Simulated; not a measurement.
# BaInGe: a listed cell, distorted in several ways, part 2 of 2

Aim: see how energy, forces, stress and gap of BaInGe answer to random distortions, distortions that keep the symmetry. Nothing is relaxed unless a step says so.

DFT PBEsol, scalar-relativistic, plane waves, PAW. Earlier steps stand in the parts before.

## Step 4: A change within the space group

Against the listed cell: strain xx, yy, zz, yz, xz, xy = +0.2, +0.2, -5.8, +0.0, +0.0, +0.0 %; atoms moved by 0.25 Å root mean square, at most 0.33 Å.

input.yaml

```yaml
crystal:
  lattice:
    - [4.7201053045, 0.0, 0.0]
    - [-2.3600526522, 4.0877311022, 0.0]
    - [0.0, 0.0, 4.7968078483]
  atoms:
    - { symbol: Ba, position: [0.0, 0.0, 0.071386198] }
    - { symbol: In, position: [0.33333333, 0.66666667, 0.4813666877] }
    - { symbol: Ge, position: [0.66666667, 0.33333333, 0.4472481143] }
basis:
  ecutwfc: 420
kpoints:
  mp_grid: { grid: [12, 12, 8] }
hamiltonian:
  xc: pbesol
scf:
  occupations: { method: gaussian, width: 0.1 }
output:
  forces: true
  stress: true
  eigenvalues: true
  populations: true
```

Started as:

```
> dft run input.yaml --threads 1 --pin off --max-ram 1331MiB --backend cpu --events-out ev --progress --plain --runs-dir out
```

The log of the run:

```text
Warning: RAYON_NUM_THREADS=1 ignored (pool sized by the plan → 1); use --threads N
Engine: dft, aarch64-unknown-linux-gnu
Pseudopotentials: kind: paw
Pseudopotential: Ba, paw, valence charge 10, recommended cutoff 420 eV (normal), Ba.paw
Pseudopotential: In, paw, valence charge 13, recommended cutoff 420 eV (normal), In.paw
Pseudopotential: Ge, paw, valence charge 14, recommended cutoff 420 eV (normal), Ge.paw
Functional definition: PBEsol
  exchange = pbesol_x
  correlation = pbesol_c
Crystal: 3 atoms, lattice volume = 92.552 Å³
Basis set: ecut = 420 eV, 1799 PW (Γ), exchange–correlation on 64×64×72 points (8 copies of the dense FFT grid, shifted against one another)
Bands: 23, of which v1, the nominal top of the filled ones, is band 19 counted from 1 (18 counted from 0)
Symmetry: 6 space group operations
Space group: P3m1 (ITA 156), of the structure as read, at distance tolerance 4.5e-5 Å
k-points: 131 of 1152 (time reversal used)
Non-local potential: Ba, projectors of the file, l = 0: 3, l = 1: 2, l = 2: 2, l = 3: 2
Non-local potential: In, projectors of the file, l = 0: 2, l = 1: 2, l = 2: 2, l = 3: 2
Non-local potential: Ge, projectors of the file, l = 0: 2, l = 1: 2, l = 2: 3, l = 3: 1
PAW form: soft (Blöchl's): semilocal exchange-correlation on the pseudo side does not see the compensation charge
PAW frozen core: Ba, regenerated for the run's functional, and the local potential with it (the file was generated under x = pbe(κ = 0.804, μ = 0.2195149727645171), c = pbe(β = 0.06672455060314922))
PAW frozen core: In, regenerated for the run's functional, and the local potential with it (the file was generated under x = pbe(κ = 0.804, μ = 0.2195149727645171), c = pbe(β = 0.06672455060314922))
PAW frozen core: Ge, regenerated for the run's functional, and the local potential with it (the file was generated under x = pbe(κ = 0.804, μ = 0.2195149727645171), c = pbe(β = 0.06672455060314922))
PAW one-centre angular grid: Ba, 194 points (default); XC on 64 Gauss nodes
PAW one-centre angular grid: In, 590 points (default); XC on 64 Gauss nodes
PAW one-centre angular grid: Ge, 590 points (default); XC on 64 Gauss nodes
Initial density: superposition of atomic densities (neutral atoms: chi_scale 0, normalization atom), corrected by the library's trained network
Initial wavefunctions: pseudopotential atomic-orbital guess
Functional: x = pbesol(κ = 0.804, μ = 0.12345679012345678), c = pbesol(β = 0.046)
SCF iter   1: F=—  HF=-15642.661186 eV  |F-HF|=—  |Δ(HF+E_count)|=         —  Δρ=3.15e-3  dr2=2.35e-2  ethr=1.77e-3  ⟨swp⟩=7.1  Hψ=15451  notcnv=0
preconditioner: auto → Kerker (q_TF=auto, 2.342 Å⁻¹)  [metal: Δε(μ)=0.023 eV  Ē_g=12.753 eV  σ=0.100 eV  W_gap=0.13  n_scr=20 (ndim 8)  ℏωp=19.3 eV  f_vac=0.000  D(μ)=1.38/eV (n_scr^D=8)]
SCF iter   2: F=—  HF=-15642.654154 eV  |F-HF|=—  |Δ(HF+E_count)|=   7.03e-3  Δρ=1.95e-3  dr2=9.51e-3  ethr=6.34e-5  ⟨swp⟩=1.2  Hψ=4279  notcnv=0
SCF iter   3: F=—  HF=-15642.651744 eV  |F-HF|=—  |Δ(HF+E_count)|=   2.41e-3  Δρ=7.79e-4  dr2=9.11e-4  ethr=2.57e-5  ⟨swp⟩=2.1  Hψ=4503  notcnv=0
SCF iter   4: F=—  HF=-15642.651516 eV  |F-HF|=—  |Δ(HF+E_count)|=   2.28e-4  Δρ=3.03e-4  dr2=2.29e-4  ethr=2.46e-6  ⟨swp⟩=2.0  Hψ=5169  notcnv=0
SCF iter   5: F=—  HF=-15642.651475 eV  |F-HF|=—  |Δ(HF+E_count)|=   4.03e-5  Δρ=1.26e-4  dr2=3.04e-5  ethr=6.19e-7  ⟨swp⟩=2.0  Hψ=5281  notcnv=0
SCF iter   6: F=—  HF=-15642.651467 eV  |F-HF|=—  |Δ(HF+E_count)|=   7.89e-6  Δρ=7.90e-5  dr2=8.50e-6  ethr=8.22e-8  ⟨swp⟩=2.0  Hψ=5308  notcnv=0
SCF iter   7: F=—  HF=-15642.651464 eV  |F-HF|=—  |Δ(HF+E_count)|=   3.72e-6  Δρ=1.73e-5  dr2=3.50e-7  ethr=2.30e-8  ⟨swp⟩=2.0  Hψ=5292  notcnv=0
SCF iter   8: F=-15642.651464 eV  HF=-15642.651464 eV  |F-HF|=1.38e-8  |Δ(HF+E_count)|=   6.23e-8  Δρ=4.46e-6  dr2=3.73e-8  ethr=2.70e-10  ⟨swp⟩=5.6  Hψ=14289  notcnv=0
SCF 1 converged in 8 iterations: F = -15642.651464 eV  dr2 = 3.73e-8
SCF converged after 8 iterations
Free energy (F): -15642.651464 eV
Harris-Foulkes:  -15642.651464 eV  (|F-HF|=1.38e-8)
Internal energy: -15642.643475 eV  (E = F + TS)
E sigma→0 (E₀):  -15642.647469 eV
Entropy (-TS):   -0.007989 eV (-2.663 meV/atom)
Fermi energy:    8.827261 eV
--- Per-component energies (eV) ---
  E_band       = -231.576664
  E_kinetic    = 524.375102
  E_local      = -4310.917741  (includes V_loc(G=0)·N_el)
  E_nonlocal   = 844.442534
  E_hartree    = 1830.597661
  E_xc         = -456.311422
  E_vxc        = -301.496250  (∫ρ·V_xc dr)
  E_paw        = -11201.241464  (= ΣΔE_a)
  E_vpaw       = -649.175129  (= ΣTr[D̂ρ^β])
  E_aug_tail   = 0.000299  (compensation charges beyond the density's cutoff)
  E_ewald      = -2874.893716
  E_core_change = 1.305272  (= ΣΔE_core)
  E_smearing   = -0.007989  (= −TS)
  E_closure    = -0.000000  (closes the sum)
  Σ components = -15642.651464   (vs F -15642.651464, Δ=0.00e0)
--- Forces (eV/Å), atoms counted from 1 ---
  atom   1  Ba    -0.00000000    -0.00000000    -1.39416503
  atom   2  In     0.00000000     0.00000000     0.92299054
  atom   3  Ge    -0.00000000    -0.00000000     0.47105342
  max |Σ_I F_I| component: 1.21e-4 eV/Å
--- Stress (GPa, compression-positive) ---
        0.141168      -0.000000       0.000000
       -0.000000       0.141168      -0.000000
        0.000000      -0.000000       1.545900
  P = ⅓ Tr σ = 0.6094 GPa (6.094 kbar)
--- Band table (eV; the first three rows and the last of 131) ---
  k-point 0: bands = ["-18.9361", "-15.5781", "-15.5781", "-15.5157", "-15.5157", "-15.5039", "-5.8673", "-5.8673", "-5.8042", "-5.7451", "-5.7451", "-4.3078", "-4.0472", "-4.0472", "-0.6352", "6.7759", "7.2993", "7.2993", "7.6314", "10.1800", "11.1417", "11.1417", "12.3616"]
  k-point 1: bands = ["-18.9349", "-15.5781", "-15.5781", "-15.5158", "-15.5158", "-15.5039", "-5.8660", "-5.8660", "-5.8036", "-5.7472", "-5.7472", "-4.3573", "-4.0442", "-4.0442", "-0.5396", "6.6718", "7.3495", "7.3495", "7.4749", "10.4054", "10.8195", "10.8195", "12.5656"]
  k-point 2: bands = ["-18.9322", "-15.5781", "-15.5781", "-15.5158", "-15.5158", "-15.5037", "-5.8626", "-5.8626", "-5.8025", "-5.7523", "-5.7523", "-4.4695", "-4.0370", "-4.0370", "-0.3077", "6.2412", "7.4134", "7.4800", "7.4800", "10.3162", "10.3162", "11.0098", "12.2809"]
  k-point 130: bands = ["-18.9108", "-15.5788", "-15.5784", "-15.5162", "-15.5148", "-15.5022", "-5.8537", "-5.8321", "-5.8190", "-5.7439", "-5.7363", "-4.3517", "-4.3021", "-4.2412", "0.7351", "2.8608", "6.3459", "7.6993", "8.3866", "11.4608", "11.4633", "11.9621", "13.5220"]
--- Löwdin populations: 3 sites ---
  site symbol       q [e]
     0     Ba      8.2130
     1     In     13.6596
     2     Ge     14.7387
  spilling = 0.010506 (of n_electrons = 37.000000)
```

It took 43 s on 1 thread of an Arm CPU, shared host; peak memory 0.5 GiB.

Site by site:

| atom | Löwdin electrons |
| --- | --- |
| Ba1 | 8.21 |
| In2 | 13.66 |
| Ge3 | 14.74 |

The Löwdin counts miss 0.39 of the 37 electrons, which the atomic orbitals do not span, so they are no charges.

## Step 5: Results

The summary covers parts 1 to 2.

| step | case | energy (meV/atom) | pressure (GPa) | largest force (eV/Å) | gap on the mesh (eV) |
| --- | --- | --- | --- | --- | --- |
| 2 | a random distortion, cell strained | +0.0 | 1.4 | 3.02 | 0.00 |
| 3 | a change within the space group | -212.9* | -2.1 | 0.09 | 0.00 |
| 4 | a change within the space group | -99.3* | 0.6 | 1.39 | 0.00 |

Energies are counted from step 2, with the smearing taken to zero; a star marks another k mesh, which can shift energies by itself, so starred rows don't rank against the others. A gap of 0.00 means none on the mesh at this level.

What this shows: Among the distorted cells of the listed formula and level the largest force, 3.02 eV/Å, acts on Ge3 in step 2. The distorted cells of the listed formula and level show no gap on the mesh.
